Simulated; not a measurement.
# TaN: a Ta vacancy, part 2 of 3

What does a Ta vacancy do to the electrons of TaN (P-62m host)? The defect is relaxed in a supercell and its densities are compared with the perfect crystal's.

DFT PBE, scalar-relativistic, plane waves, PAW. Earlier steps stand in the parts before.

**4. The neutral defect**

input.yaml reads:

```yaml
crystal:
  lattice:
    - [7.794, 4.499868, 0.0]
    - [-7.794, 4.499868, 0.0]
    - [0.0, 0.0, 8.733]
  atoms:
    - { symbol: Ta, position: [0.3334117163, 0.3331327161, 0.4912568296] }
    - { symbol: Ta, position: [0.3334113489, 0.3331363876, 0.8415193728] }
    - { symbol: Ta, position: [0.6667366626, -0.0001989916, 0.166379172] }
    - { symbol: Ta, position: [0.6667643628, -0.0001887791, 0.4994575298] }
    - { symbol: Ta, position: [0.6667289446, -0.0002112753, 0.8332906232] }
    - { symbol: Ta, position: [9.53021e-05, 0.6664955053, 0.1663739882] }
    - { symbol: Ta, position: [7.83769e-05, 0.666484562, 0.4988890465] }
    - { symbol: Ta, position: [6.38484e-05, 0.6664582047, 0.8338777394] }
    - { symbol: Ta, position: [0.3375072536, 1.0087173307, 0.166385492] }
    - { symbol: Ta, position: [0.3335324142, 0.9983997086, 0.5000385667] }
    - { symbol: Ta, position: [0.3335279295, 0.9984177636, 0.8327301061] }
    - { symbol: Ta, position: [0.6577987274, 0.6615748481, 0.1663789361] }
    - { symbol: Ta, position: [0.6681593051, 0.6679612813, 0.5000347202] }
    - { symbol: Ta, position: [0.6681120448, 0.6679545315, 0.8327401877] }
    - { symbol: Ta, position: [0.004877925, 0.3290855717, 0.1663601423] }
    - { symbol: Ta, position: [-0.0014012534, 0.3330275854, 0.500016724] }
    - { symbol: Ta, position: [-0.0014522609, 0.3330295945, 0.8327306928] }
    - { symbol: Ta, position: [0.0023080755, 0.0045587308, -0.0011667082] }
    - { symbol: Ta, position: [0.0023272172, 0.0045909777, 0.3339291131] }
    - { symbol: Ta, position: [0.0012002788, 0.0015057565, 0.6663644088] }
    - { symbol: Ta, position: [0.3359210676, 0.6642593229, -0.0010864398] }
    - { symbol: Ta, position: [0.3359292871, 0.664241658, 0.3338664207] }
    - { symbol: Ta, position: [0.3339597288, 0.6653014615, 0.6663897643] }
    - { symbol: Ta, position: [0.6620031556, 0.3306428681, -0.0010709539] }
    - { symbol: Ta, position: [0.6620451212, 0.3306649333, 0.3338515772] }
    - { symbol: Ta, position: [0.6650005696, 0.3325392616, 0.6663612195] }
    - { symbol: "N", position: [0.1313229386, 0.8708935462, 0.0012675587] }
    - { symbol: "N", position: [0.1313061503, 0.8708914156, 0.3314976656] }
    - { symbol: "N", position: [0.1296902374, 0.8680255015, 0.6663842549] }
    - { symbol: "N", position: [0.470257562, 0.5399998122, -0.0052014105], spin: 0.2 }
    - { symbol: "N", position: [0.4703004531, 0.5400348371, 0.3380114051], spin: 0.2 }
    - { symbol: "N", position: [0.4645325157, 0.5351996922, 0.6664159253] }
    - { symbol: "N", position: [0.7959391613, 0.2029224559, -0.0002533615] }
    - { symbol: "N", position: [0.7959585691, 0.2029192642, 0.3329659042] }
    - { symbol: "N", position: [0.7954935317, 0.2017356492, 0.6663562561] }
    - { symbol: "N", position: [0.4034108595, 0.1962610335, -0.005154689], spin: 0.2 }
    - { symbol: "N", position: [0.4034487212, 0.1962631077, 0.3379374894], spin: 0.2 }
    - { symbol: "N", position: [0.4043174286, 0.2020109517, 0.6663952476] }
    - { symbol: "N", position: [0.7406590032, 0.8706189023, -0.0001962059] }
    - { symbol: "N", position: [0.7406689867, 0.8706164919, 0.3329651205] }
    - { symbol: "N", position: [0.7399052773, 0.8710550317, 0.666381807] }
    - { symbol: "N", position: [0.0732342049, 0.5352582558, 0.0012734891] }
    - { symbol: "N", position: [0.0732615445, 0.5352635249, 0.3314929797] }
    - { symbol: "N", position: [0.0720288195, 0.5368598283, 0.6663887852] }
    - { symbol: "N", position: [0.1264745845, 0.2631272793, -0.0052204421], spin: 0.2 }
    - { symbol: "N", position: [0.126520734, 0.2631404704, 0.3379701478], spin: 0.2 }
    - { symbol: "N", position: [0.1313351348, 0.2621861607, 0.666390879] }
    - { symbol: "N", position: [0.4636526339, 0.9259147959, -0.000199162] }
    - { symbol: "N", position: [0.4636569275, 0.9258833821, 0.3329815044] }
    - { symbol: "N", position: [0.4648396777, 0.9266011773, 0.6663840025] }
    - { symbol: "N", position: [0.7957004127, 0.5933180426, 0.0012534376] }
    - { symbol: "N", position: [0.7957122631, 0.59333047, 0.3314874051] }
    - { symbol: "N", position: [0.7985155348, 0.5944950817, 0.6663955502] }
magnetization:
  spin_polarized: true
basis:
  ecutwfc: 420
  fft_grid_basis: typed
kpoints:
  mp_grid: { grid: [3, 3, 2] }
hamiltonian:
  xc: pbe
  pseudopotentials: { kind: paw }
scf:
  occupations: { method: gaussian, width: 0.05 }
output:
  forces: true
  stress: false
  eigenvalues: true
  bader: true
  write_density: true
  volumetric_format: npy
  populations: true
```

Launch:

```sh
$ dft run input.yaml --threads 8 --pin off --max-ram 16384MiB --backend cpu --events-out ev --progress --plain --runs-dir out
```

Standard output:

```text
Warning: RAYON_NUM_THREADS=8 ignored (pool sized by the plan → 8); use --threads N
Engine: dft, x86_64-unknown-linux-gnu
Pseudopotentials: kind: paw
Pseudopotential: Ta, paw, valence charge 13, recommended cutoff 420 eV (normal), Ta.paw
Pseudopotential: N, paw, valence charge 5, recommended cutoff 420 eV (normal), N.paw
Functional definition: PBE
  parameter kappa = 0.804
  parameter beta = 0.06672455060314922
  exchange = pbe_x(kappa = kappa, mu = beta*pi^2/3)
  correlation = pbe_c(beta = beta)
Crystal: 53 atoms, lattice volume = 612.567 Å³
Basis set: ecut = 420 eV, 11897 PW (Γ), exchange–correlation on 128×128×120 points (8 copies of the dense FFT grid, shifted against one another)
Bands: 291, of which v1, the nominal top of the filled ones, is band 237 counted from 1 (236 counted from 0)
Symmetry: 1 space group operations
Space group: P1 (ITA 1), of the structure as read, at distance tolerance 8.5e-5 Å
Magnetic group: BNS 1.1 (UNI 1), of the structure as read, at distance tolerance 8.5e-5 Å
k-points: 10 of 18 (time reversal used)
Non-local potential: Ta, projectors of the file, l = 0: 3, l = 1: 2, l = 2: 2, l = 3: 1
Non-local potential: N, projectors of the file, l = 0: 2, l = 1: 2, l = 2: 1
PAW form: soft (Blöchl's): semilocal exchange-correlation on the pseudo side does not see the compensation charge
PAW one-centre angular grid: Ta, 590 points (default); XC on 64 Gauss nodes
PAW one-centre angular grid: N, 110 points (default); XC on 64 Gauss nodes
Initial density: superposition of atomic densities (chi_scale 0.1, normalization cell, long waves kept (reshape's long-wave potential 0.15 eV rms))
Starting moments: Σ|m| = 1.2 μB on 6 of 53 sites
Initial wavefunctions: pseudopotential atomic-orbital guess
Functional: x = pbe(κ = 0.804, μ = 0.2195149727645171), c = pbe(β = 0.06672455060314922)
SCF iter   1: F=—  HF=-268649.285252 eV  |F-HF|=—  |Δ(HF+E_count)|=         —  Δρ=3.50e-2 (↑3.50e-2 ↓3.45e-2)  dr2=4.95e1  dr2_m=9.97e-2  M=0.027 μB ∫|m|=0.193 μB  β_m=0.30  ethr=3.10e-3  ⟨swp⟩=6.5  Hψ=21650  notcnv=0  defer=418
Mixer restart at iter 1: flushing history
preconditioner: auto → Resta (q_TF=auto, 2.613 Å⁻¹)  ε∞=7.4  [insulator: Δε(μ)=0.058 eV  Ē_g=9.679 eV  σ=0.050 eV  W_gap=0.55  n_scr=198 (ndim 8)  ℏωp=24.4 eV  f_vac=0.001  D(μ)=10.87/eV (n_scr^D=70)  ε∞_Penn≈7.4]
spin=Collinear: Resta preconditioning applied to the charge; magnetization (m = ρ↑ − ρ↓) channel mixes plain (no charge-response kernel on spin).
SCF iter   2: F=—  HF=-268650.388307 eV  |F-HF|=—  |Δ(HF+E_count)|=    1.10e0  Δρ=2.11e-2 (↑2.03e-2 ↓2.11e-2)  dr2=1.09e1  dr2_m=5.39e-2  M=0.006 μB ∫|m|=0.157 μB  β_m=0.44  ethr=3.10e-3  ⟨swp⟩=2.6  Hψ=9051  notcnv=0  defer=950
[... 1 line left out ...]
spin=Collinear: Kerker preconditioning applied to the charge; magnetization (m = ρ↑ − ρ↓) channel mixes plain (no charge-response kernel on spin).
[... 8 lines left out ...]
SCF iter  11: F=—  HF=-268666.505151 eV  |F-HF|=—  |Δ(HF+E_count)|=   2.64e-6  Δρ=6.41e-6 (↑6.33e-6 ↓6.41e-6)  dr2=1.64e-6  dr2_m=3.53e-10  M=0.000 μB ∫|m|=0.000 μB  β_m=0.98  ethr=3.14e-9  ⟨swp⟩=2.1  Hψ=8413  notcnv=0  defer=952
SCF iter  12: F=—  HF=-268666.505150 eV  |F-HF|=—  |Δ(HF+E_count)|=   1.39e-7  Δρ=2.67e-6 (↑2.67e-6 ↓2.64e-6)  dr2=1.63e-7  dr2_m=6.49e-11  M=0.000 μB ∫|m|=0.000 μB  β_m=0.90  ethr=3.46e-10  ⟨swp⟩=2.0  Hψ=8478  notcnv=0  defer=952
SCF iter  13: F=-268666.505150 eV  HF=-268666.505150 eV  |F-HF|=1.48e-8  |Δ(HF+E_count)|=   2.00e-8  Δρ=8.13e-7 (↑7.96e-7 ↓8.13e-7)  dr2=2.16e-8  dr2_m=6.30e-12  M=0.000 μB ∫|m|=0.000 μB  ethr=2.11e-11  ⟨swp⟩=12.7  Hψ=29799  notcnv=0
SCF 1 converged in 13 iterations: F = -268666.505150 eV  dr2 = 2.16e-8
WARN: the starting moments were not kept: the SCF closed with an absolute magnetisation of 1.5e-5 μB, where they sum to 1.2 μB in size (6 sites). That is at most 0.1 of that sum. Measured as dr2_m measures the in/out step, that magnetisation stands 4.9e-12 eV from none, at or under the dr2_threshold of 1.0e-7 eV: it is no larger than a step whose dr2_m would equal this threshold. The system may hold no moment; this SCF shows only that its start led to no more than that. To try another start: raise the starting moments (crystal.atoms[].spin, magnetization.per_species, magnetization.initial_magnetization, or on a non-collinear deck that types none of these the spinor_matrix: blocks that start its atoms; where the total moment is fixed, keep their sum and leave initial_magnetization as it is; typed ones take the place of any that the run laid by itself, positive ones on a crystal's lanthanoids without a Hubbard term where scf.initial_density.shell_occupations: [] is typed) or, if the notice of its spin-set hold's release reads "site moments contracting" or "site moments show no strong build", lengthen the hold (scf.mixing.spin_hold: { on: { confirm: 4 } }). Each may lead to a state that holds a moment. A second SCF, from the converged charge density, with the starting moments and any scf.initial_density.shell_occupations laid on it anew, would have followed, and was not run: the deck does not ask for one (magnetization.retry_lost_moments is false, the default). To let it run, set magnetization.retry_lost_moments: true and run the deck again, where that key's refused combinations let it; where memory then withholds it, that run's warning says so.
SCF converged after 13 iterations
Magnetization: 0.0000 μB (236.5000 up, 236.5000 down)
Absolute magnetization: 0.0000 μB (∫|ρ↑−ρ↓|, with the PAW one-centre terms)
Spin contamination: 0.0000 ħ² per cell (⟨S²⟩ above its minimum at these occupations)
Per-site moments (μB) at R_I (Å): [(1.3278622299925722e-8, 0.8732975081041143), (7.894266212526807e-9, 0.873267487338033), (1.7821127217673058e-7, 0.8927129657456584), (1.365817037338003e-7, 0.8908161358925076), (1.3711766748957714e-7, 0.8907487133124325), (1.1172675781033287e-7, 0.8928081828656189), (1.7571874658858373e-7, 0.8918412033542965), (1.7384524765827253e-7, 0.891813176121651), (1.6523151106947725e-7, 0.8695536783388932), (1.5504879726530867e-8, 0.8702100203797564), (1.3788877351768798e-8, 0.870207584177578), (1.9008028189240835e-7, 0.8696227116078364), (1.6708863375793827e-8, 0.8700029362288242), (1.4474784309184504e-8, 0.8700914648485679), (1.7298593563511546e-7, 0.8696605450645621), (1.290281550934704e-8, 0.8699516036860794), (8.325949391901333e-9, 0.8700019029707436), (1.4668164054420237e-7, 0.8316496465217347), (1.4431691058885566e-7, 0.8315845172369833), (9.195696751588422e-8, 0.8380943689107955), (1.5033118685902258e-7, 0.831735115190833), (1.5426377793420897e-7, 0.8316828070693774), (9.882561190565606e-8, 0.838075676391578), (1.5345763716191406e-7, 0.8317251566955547), (1.5266224396619998e-7, 0.8317399985035183), (1.0031995936524317e-7, 0.8381031113447017), (1.154963245407178e-9, 0.8446125562244239), (5.2153669209217496e-9, 0.8446088038791335), (1.5271576370638506e-8, 0.8422917245330745), (4.4722095082170027e-7, 0.831735115190833), (4.418788956312175e-7, 0.8316828070693774), (2.3521487094658624e-8, 0.838075676391578), (2.6608102983633258e-8, 0.8413161930913923), (2.6083935871482917e-8, 0.8413245517806917), (2.5243498338896863e-8, 0.8400752175208165), (4.557148628120722e-7, 0.8317251566955547), (4.5195567083350233e-7, 0.8317399985035183), (3.2442626241598216e-8, 0.8381031113447017), (2.39018021191098e-8, 0.8412950702553162), (2.2126323292151765e-8, 0.8413259563005581), (1.0849316248619658e-8, 0.8400702824249223), (3.0764227045283503e-9, 0.8446323818620493), (6.267477378101567e-10, 0.8445719206497456), (1.2121248381862961e-8, 0.842166542638196), (4.560341336324244e-7, 0.8316496465217347), (4.480300277122864e-7, 0.8315845172369833), (2.7349596796094573e-8, 0.8380943689107955), (2.636860994858943e-8, 0.841313481249343), (2.5870924013038695e-8, 0.8412691008733135), (1.6593415655706798e-8, 0.8400855535811887), (-4.761398131275529e-10, 0.8445941929299444), (-1.2421448108903912e-9, 0.8445636744436279), (3.4138685830707594e-10, 0.842247183561366)]
Free energy (F): -268666.505150 eV
Harris-Foulkes:  -268666.505150 eV  (|F-HF|=1.48e-8)
Internal energy: -268666.486183 eV  (E = F + TS)
E sigma→0 (E₀):  -268666.495667 eV
Entropy (-TS):   -0.018967 eV (-0.358 meV/atom)
Fermi energy:    18.493541 eV
--- Per-component energies (eV) ---
  E_band       = -2161.483527
  E_kinetic    = 13099.727001
  E_local      = -19132.161487  (includes V_loc(G=0)·N_el)
  E_nonlocal   = 1608.804434
  E_hartree    = 6566.947649
  E_xc         = -7327.137315
  E_vxc        = -7401.989114  (∫ρ·V_xc dr)
  E_paw        = -221758.859938  (= ΣΔE_a)
  E_vpaw       = -3469.763649  (= ΣTr[D̂ρ^β])
  E_aug_tail   = 0.007268  (compensation charges beyond the density's cutoff)
  E_ewald      = -41723.813795
  E_smearing   = -0.018967  (= −TS)
  E_closure    = 0.000000  (closes the sum)
  Σ components = -268666.505150   (vs F -268666.505150, Δ=0.00e0)
--- Forces (eV/Å), atoms counted from 1 ---
  atom   1  Ta     0.00140674     0.00085289     0.00239325
  atom   2  Ta    -0.00216637    -0.00315159    -0.00086076
  atom   3  Ta     0.00111024     0.00332445    -0.00065932
  atom   4  Ta    -0.00021160    -0.00157270     0.00159170
  atom   5  Ta    -0.00026823     0.00338876    -0.00080309
  atom   6  Ta    -0.00102861    -0.00051115     0.00191163
  atom   7  Ta     0.00297077     0.00056530     0.00162968
  atom   8  Ta    -0.00114981     0.00426837    -0.00213559
  atom   9  Ta    -0.01158430    -0.00632499     0.00104458
  atom  10  Ta    -0.00364724     0.00088643     0.00068229
  atom  11  Ta    -0.00102788    -0.00131741    -0.00005102
  atom  12  Ta     0.00779503     0.00045251     0.00126435
  atom  13  Ta    -0.00281779    -0.00025189     0.00444353
  atom  14  Ta     0.00274550     0.00355344    -0.00277588
  atom  15  Ta     0.00456324     0.01326122     0.00342623
  atom  16  Ta    -0.00530565     0.00179992     0.00559192
  atom  17  Ta     0.00269466     0.00383410    -0.00605245
  atom  18  Ta     0.00038675     0.00368736     0.01441626
  atom  19  Ta     0.00304441    -0.00100309    -0.01510616
  atom  20  Ta     0.00219103     0.00712393     0.00315296
  atom  21  Ta     0.00545308    -0.00468318     0.00483069
  atom  22  Ta     0.00429396    -0.00326708    -0.00557328
  atom  23  Ta     0.00421999     0.00073679     0.00057971
  atom  24  Ta    -0.00334904    -0.00349462     0.00211173
  atom  25  Ta    -0.00412605    -0.00782147    -0.00577487
  atom  26  Ta    -0.00520129     0.00063343     0.00283812
  atom  27  N     -0.00234761    -0.00086352    -0.00066410
  atom  28  N     -0.00061107     0.00231138    -0.00017445
  atom  29  N     -0.00365869    -0.00204616    -0.00020626
  atom  30  N     -0.00212026    -0.00332874     0.00383543
  atom  31  N     -0.00034745    -0.00681089    -0.00583950
  atom  32  N     -0.00118391    -0.00295495    -0.00457159
  atom  33  N     -0.00130627    -0.00724351     0.00095470
  atom  34  N     -0.00100615    -0.00487470     0.00449985
  atom  35  N      0.00216695    -0.00538492     0.00221570
  atom  36  N     -0.00401739     0.00381596    -0.00233116
  atom  37  N     -0.00554735     0.00293398     0.00246872
  atom  38  N      0.00359836     0.00333705    -0.00223366
  atom  39  N     -0.00122890    -0.00072454    -0.00605358
  atom  40  N     -0.00155078     0.00097096     0.00478424
  atom  41  N     -0.00158084    -0.00095496    -0.00045641
  atom  42  N      0.00336693     0.00184045    -0.00059671
  atom  43  N      0.00076503    -0.00054969    -0.00071104
  atom  44  N     -0.00171615     0.00156091    -0.00187563
  atom  45  N      0.00890162     0.00312474     0.00188538
  atom  46  N      0.00572401     0.00366125    -0.00461839
  atom  47  N      0.00190921     0.00042373    -0.00090357
  atom  48  N      0.00404238    -0.00052928    -0.00635741
  atom  49  N      0.00095842     0.00152586     0.00452322
  atom  50  N     -0.00249552     0.00293504    -0.00101879
  atom  51  N     -0.00208372    -0.00345858     0.00245520
  atom  52  N     -0.00085126    -0.00233292     0.00012964
  atom  53  N      0.00122566    -0.00135655    -0.00125594
  max |Σ_I F_I| component: 3.21e-6 eV/Å
--- Band table (eV; the first three rows and the last of 20) ---
[... 4 lines left out ...]
--- Löwdin populations: 53 sites ---
  site symbol       q [e]    m [muB]
     0     Ta     12.0531    -0.0000
     1     Ta     12.0531    -0.0000
     2     Ta     12.1439     0.0000
     3     Ta     12.1354     0.0000
     4     Ta     12.1354     0.0000
     5     Ta     12.1349     0.0000
     6     Ta     12.1403     0.0000
     7     Ta     12.1403     0.0000
     8     Ta     12.0608     0.0000
     9     Ta     12.1314     0.0000
    10     Ta     12.1314     0.0000
    11     Ta     12.0609     0.0000
    12     Ta     12.1313     0.0000
    13     Ta     12.1313     0.0000
    14     Ta     12.0610     0.0000
    15     Ta     12.1313     0.0000
    16     Ta     12.1312     0.0000
    17     Ta     12.3385     0.0000
    18     Ta     12.3385     0.0000
    19     Ta     12.3674     0.0000
    20     Ta     12.3388     0.0000
    21     Ta     12.3387     0.0000
    22     Ta     12.3673     0.0000
    23     Ta     12.3388     0.0000
    24     Ta     12.3389     0.0000
    25     Ta     12.3673     0.0000
    26      N      5.6909    -0.0000
    27      N      5.6909    -0.0000
    28      N      5.6889     0.0000
    29      N      5.6702     0.0000
    30      N      5.6702     0.0000
    31      N      5.6965     0.0000
    32      N      5.6873     0.0000
    33      N      5.6873     0.0000
    34      N      5.6850     0.0000
    35      N      5.6702     0.0000
    36      N      5.6703     0.0000
    37      N      5.6965     0.0000
    38      N      5.6873     0.0000
    39      N      5.6873     0.0000
    40      N      5.6849     0.0000
    41      N      5.6908    -0.0000
    42      N      5.6909    -0.0000
    43      N      5.6889     0.0000
    44      N      5.6702     0.0000
    45      N      5.6702     0.0000
    46      N      5.6965     0.0000
    47      N      5.6872     0.0000
    48      N      5.6873     0.0000
    49      N      5.6850     0.0000
    50      N      5.6908    -0.0000
    51      N      5.6908    -0.0000
    52      N      5.6889    -0.0000
  spilling = 0.005196 (of n_electrons = 473.000000)
--- Bader charges: 53 sites ---
  site symbol  charge [e]  shift [e]    m [muB]
     0     Ta      2.0115     0.0001     0.0000
     1     Ta      2.0116     0.0001     0.0000
     2     Ta      1.8557     0.0000     0.0000
     3     Ta      1.8529     0.0001     0.0000
     4     Ta      1.8527     0.0001     0.0000
     5     Ta      1.8581     0.0000     0.0000
     6     Ta      1.8456     0.0002     0.0000
     7     Ta      1.8456     0.0002     0.0000
     8     Ta      1.9728     0.0001     0.0000
     9     Ta      1.8853     0.0002     0.0000
    10     Ta      1.8853     0.0002     0.0000
    11     Ta      1.9725     0.0001     0.0000
    12     Ta      1.8854     0.0002     0.0000
    13     Ta      1.8855     0.0002     0.0000
    14     Ta      1.9724     0.0001     0.0000
    15     Ta      1.8856     0.0002     0.0000
    16     Ta      1.8857     0.0002     0.0000
    17     Ta      1.3512     0.0028     0.0000
    18     Ta      1.3513     0.0028     0.0000
    19     Ta      1.3076     0.0028     0.0000
    20     Ta      1.3510     0.0028     0.0000
    21     Ta      1.3511     0.0028     0.0000
    22     Ta      1.3076     0.0028     0.0000
    23     Ta      1.3511     0.0028     0.0000
    24     Ta      1.3510     0.0028     0.0000
    25     Ta      1.3074     0.0028     0.0000
    26      N     -1.6725     0.0006     0.0000
    27      N     -1.6725     0.0006     0.0000
    28      N     -1.6690     0.0008     0.0000
    29      N     -1.5659     0.0020     0.0000
    30      N     -1.5659     0.0020     0.0000
    31      N     -1.6593     0.0005     0.0000
    32      N     -1.6613     0.0008     0.0000
    33      N     -1.6613     0.0008     0.0000
    34      N     -1.6702     0.0010     0.0000
    35      N     -1.5658     0.0020     0.0000
    36      N     -1.5658     0.0020     0.0000
    37      N     -1.6594     0.0005     0.0000
    38      N     -1.6613     0.0008     0.0000
    39      N     -1.6612     0.0008     0.0000
    40      N     -1.6702     0.0010     0.0000
    41      N     -1.6725     0.0006     0.0000
    42      N     -1.6725     0.0006     0.0000
    43      N     -1.6690     0.0008     0.0000
    44      N     -1.5658     0.0020     0.0000
    45      N     -1.5659     0.0020     0.0000
    46      N     -1.6593     0.0005     0.0000
    47      N     -1.6613     0.0008     0.0000
    48      N     -1.6613     0.0008     0.0000
    49      N     -1.6702     0.0010     0.0000
    50      N     -1.6726     0.0006     0.0000
    51      N     -1.6725     0.0006     0.0000
    52      N     -1.6690     0.0008     0.0000
  estimated error of the sums over rays = 9.3e-4 e
```

It took 3.1 min on 8 threads of Intel Xeon Platinum 8488C (Sapphire Rapids), shared host; peak memory 7.5 GiB.

Density of the defect cell less that of the perfect one in a lattice plane of the grid's cell (edges 9.00 and 8.73 Å, at 0.329 of the third edge), which holds Ta.

Ten even steps from '0' (-4.39 e/Å³) to '9' (0.50 e/Å³):
```
899999999988899998888888
889999999999889998888899
988888988998888888888898
888888889888888888888999
988888887888889988888899
888888888888889988888888
888888888888899888888888
888888888888889998888889
888888878788888888888899
888888889888888888888898
888999999999888988888899
889999999998899998888888
899998888888899988888888
899988888888889998888888
899888754688889988888888
999988500058888888888888
999988401058888888888888
899888731478888988888888
899988887888889988888888
899998888888899898888888
```
Columns run along the first of these edges and rows up along the second, over one cell in 24 and 20 even steps from the bottom left corner. Atoms in the plane (fractional): Ta at (0.33, 0.49), Ta at (0.33, 0.84), Ta at (0.00, 0.17), Ta at (1.00, 0.50), Ta at (1.00, 0.83), Ta at (0.66, 1.00), Ta at (0.66, 0.33), Ta at (0.67, 0.67).

(Part 2 of 3 ends here.)
